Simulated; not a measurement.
# Si: single points about a listed cell, part 2 of 2

How do energy, forces, pressure and gap of Si change under random distortions, further strains and shifts, other functionals? Each case is one self-consistent run.

DFT PBE, scalar-relativistic, plane waves, PAW. Earlier steps stand in the parts before.

**8. A change within a subgroup**

Against the listed cell: strain xx, yy, zz, yz, xz, xy = -6.9, +3.0, -5.1, -1.0, -1.7, +1.7 %; atoms moved by 0.06 Å root mean square, at most 0.09 Å.

Input file input.yaml:

```yaml
crystal:
  lattice:
    - [4.0273951066, -2.5780810931, -0.0499683106]
    - [4.1164681153, 2.7292887654, -0.0994017685]
    - [-0.0884749537, -0.0497056125, 4.9164500335]
  atoms:
    - { symbol: Si, position: [0.6461302127, 0.3535955155, 0.8233907729] }
    - { symbol: Si, position: [0.3471526029, 0.6544815999, 0.1796267455] }
    - { symbol: Si, position: [0.8505534326, 0.1541731847, 0.3305679906] }
    - { symbol: Si, position: [0.1500434981, 0.8383456625, 0.6605048626] }
    - { symbol: Si, position: [0.7089228445, 0.7082942904, 0.4993999692] }
    - { symbol: Si, position: [0.2068600702, 0.2081171783, -0.010779332] }
    - { symbol: Si, position: [0.2946588817, 0.3041803115, 0.5092898664] }
    - { symbol: Si, position: [0.7956792545, 0.7788091743, 0.0079971955] }
basis:
  ecutwfc: 420
kpoints:
  mp_grid: { grid: [8, 8, 6] }
hamiltonian:
  xc: pbe
scf:
  occupations: { method: gaussian, width: 0.1 }
output:
  forces: true
  stress: true
  eigenvalues: true
  populations: true
  write_density: true
  write_potential: true
  elf: true
  volumetric_format: npy
```

Started as:

```console
> dft run input.yaml --threads 1 --pin off --max-ram 2560MiB --backend cpu --events-out ev --progress --plain --runs-dir out
```

Output, shortened:

```text
Warning: RAYON_NUM_THREADS=1 ignored (pool sized by the plan → 1); use --threads N
[...]
Pseudopotentials: kind: paw
Pseudopotential: Si, paw, valence charge 4, recommended cutoff 420 eV (normal), Si.paw
Functional definition: PBE
[...]
Crystal: 8 atoms, lattice volume = 106.173 Å³
Basis set: ecut = 420 eV, 2063 PW (Γ), exchange–correlation on 64×72×72 points (8 copies of the dense FFT grid, shifted against one another)
Bands: 24, of which v1, the nominal top of the filled ones, is band 16 counted from 1 (15 counted from 0)
Symmetry: 1 space group operations
Space group: P1 (ITA 1), of the structure as read, at distance tolerance 4.7e-5 Å
k-points: 196 of 384 (time reversal used)
[...]
SCF iter   1: F=—  HF=-5082.252963 eV  |F-HF|=—  |Δ(HF+E_count)|=         —  Δρ=3.52e-3  dr2=9.70e-3  ethr=1.77e-3  ⟨swp⟩=7.0  Hψ=27476  notcnv=0  defer=1
[...]
  atom   1  Si     0.51045430    -0.74696091     0.44256755
  atom   2  Si    -0.27956540     0.47696982    -0.40196236
  atom   3  Si     0.05509872     0.50208299    -0.27707696
  atom   4  Si     0.18216985    -0.28387182     0.53125658
  atom   5  Si     0.31851526    -0.07255017     0.31610247
  atom   6  Si    -0.02025284    -0.07448779     0.28644939
  atom   7  Si    -0.84607111     0.05133709    -0.75061756
  atom   8  Si     0.07965040     0.14748000    -0.14672019
[...]
--- Stress (GPa, compression-positive) ---
       16.663908      -2.130313       1.848434
       -2.130313       6.495612      -0.318624
        1.848434      -0.318624      18.691910
  P = ⅓ Tr σ = 13.9505 GPa (139.505 kbar)
--- Band table (eV; the first three rows and the last of 196) ---
[... band rows left out ...]
[...]
--- Löwdin populations: 8 sites ---
  site symbol       q [e]
     0     Si      3.8810
     1     Si      3.8751
     2     Si      3.8834
     3     Si      3.8779
     4     Si      3.9125
     5     Si      3.9301
     6     Si      3.9202
     7     Si      3.9224
  spilling = 0.024921 (of n_electrons = 32.000000)
```

Run time: 1.7 min. Hardware: 1 thread of an x86-64 CPU, shared host; peak memory 0.64 GiB.

Per atom:

| atom | Löwdin electrons |
| --- | --- |
| Si1 | 3.88 |
| Si2 | 3.88 |
| Si3 | 3.88 |
| Si4 | 3.88 |
| Si5 | 3.91 |
| Si6 | 3.93 |
| Si7 | 3.92 |
| Si8 | 3.92 |

The Löwdin counts miss 0.80 of the 32 electrons, which the atomic orbitals do not span, so they are no charges.

Density in a lattice plane of the grid's cell (edges 4.78 and 4.94 Å, at 0.008 of the third edge), which holds Si.

Values in e/Å³, 12 rows by 12 columns:
```
0.20 0.19 0.22 0.27 0.26 0.24 0.26 0.35 0.38 0.35 0.38 0.30
0.31 0.24 0.25 0.28 0.26 0.23 0.25 0.35 0.32 0.13 0.20 0.38
0.39 0.30 0.30 0.33 0.33 0.29 0.26 0.33 0.38 0.15 0.09 0.32
0.39 0.30 0.30 0.35 0.39 0.40 0.34 0.31 0.37 0.37 0.28 0.35
0.34 0.27 0.25 0.31 0.40 0.48 0.46 0.36 0.31 0.33 0.36 0.38
0.30 0.28 0.25 0.26 0.33 0.46 0.52 0.45 0.33 0.27 0.26 0.29
0.32 0.36 0.35 0.31 0.29 0.34 0.44 0.46 0.38 0.29 0.24 0.26
0.37 0.37 0.32 0.38 0.35 0.29 0.32 0.37 0.37 0.33 0.28 0.29
0.39 0.32 0.12 0.18 0.38 0.31 0.24 0.27 0.31 0.32 0.29 0.30
0.32 0.38 0.18 0.12 0.32 0.35 0.23 0.21 0.24 0.26 0.25 0.25
0.21 0.32 0.38 0.33 0.37 0.35 0.26 0.22 0.24 0.25 0.22 0.19
0.16 0.20 0.29 0.36 0.35 0.31 0.27 0.29 0.33 0.34 0.28 0.20
```
Columns run along the first of these edges and rows up along the second, over one cell in 12 and 12 even steps from the bottom left corner. Atoms in the plane (fractional): Si at (0.21, 0.21), Si at (0.80, 0.78).

ELF in the same plane.

Ten even steps from '0' (0.15) to '9' (0.85):
```
000134566555677776666531
211123444444567764444553
432234444333467642222355
654445555433457642452246
765555665544446753254236
776556666665545675322246
775555566777655567654457
765444566889876556677777
765433456899987644556777
665443345789998754334566
677665444678999765433346
777777654457888765433346
776556676545677766544456
764333467654456666655556
763234336764334556655456
664236424775323345544445
465323334676422334433223
245543345786533334332111
013566667887655555542100
001356777776666777764210
```
Columns run along the first of these edges and rows up along the second, over one cell in 24 and 20 even steps from the bottom left corner. Atoms in the plane (fractional): Si at (0.21, 0.21), Si at (0.80, 0.78).

Both are smooth fields of the valence electrons: close to the nuclei they are not physical.

The highest ELF values outside the cores: 0.86 on the Si–Si line, 1.1 Å from Si; 0.69 in the shell around Si, 0.9 Å from Si.

Sizes of the forces (eV/Å): Si1 1.01, Si2 0.68, Si3 0.58, Si4 0.63, Si5 0.45, Si6 0.30, Si7 1.13, Si8 0.22.

**9. Summary of results**

The summary covers parts 1 to 2.

```
step                                             case  energy (meV/atom)  pressure (GPa)  largest force (eV/Å)  gap on the mesh (eV)
   2                   a distortion of lower symmetry               +0.0             6.3                  1.44                  0.00
   4               a random distortion, cell strained              -22.8             3.6                  1.21                  0.00
   5  another functional, on a distorted cell: PBEsol                n/a            -2.4                  0.06                  0.00
   7                   a distortion of lower symmetry              +60.7            20.1                  1.06                  0.00
   8                       a change within a subgroup              +23.2            14.0                  1.13                  0.00
```

Energies are counted from step 2, with the smearing taken to zero. Other atoms or functionals have another zero of energy (n/a). A gap of 0.00 means none on the mesh at this level.

What this shows: Among the distorted cells of the listed formula and level the largest force, 1.44 eV/Å, comes in step 2, shared by 2 atoms. The pressure is 20.1 GPa in the smallest cell and 3.6 GPa in the largest; between them shape and moved atoms count too. The distorted cells of the listed formula and level show no gap on the mesh.
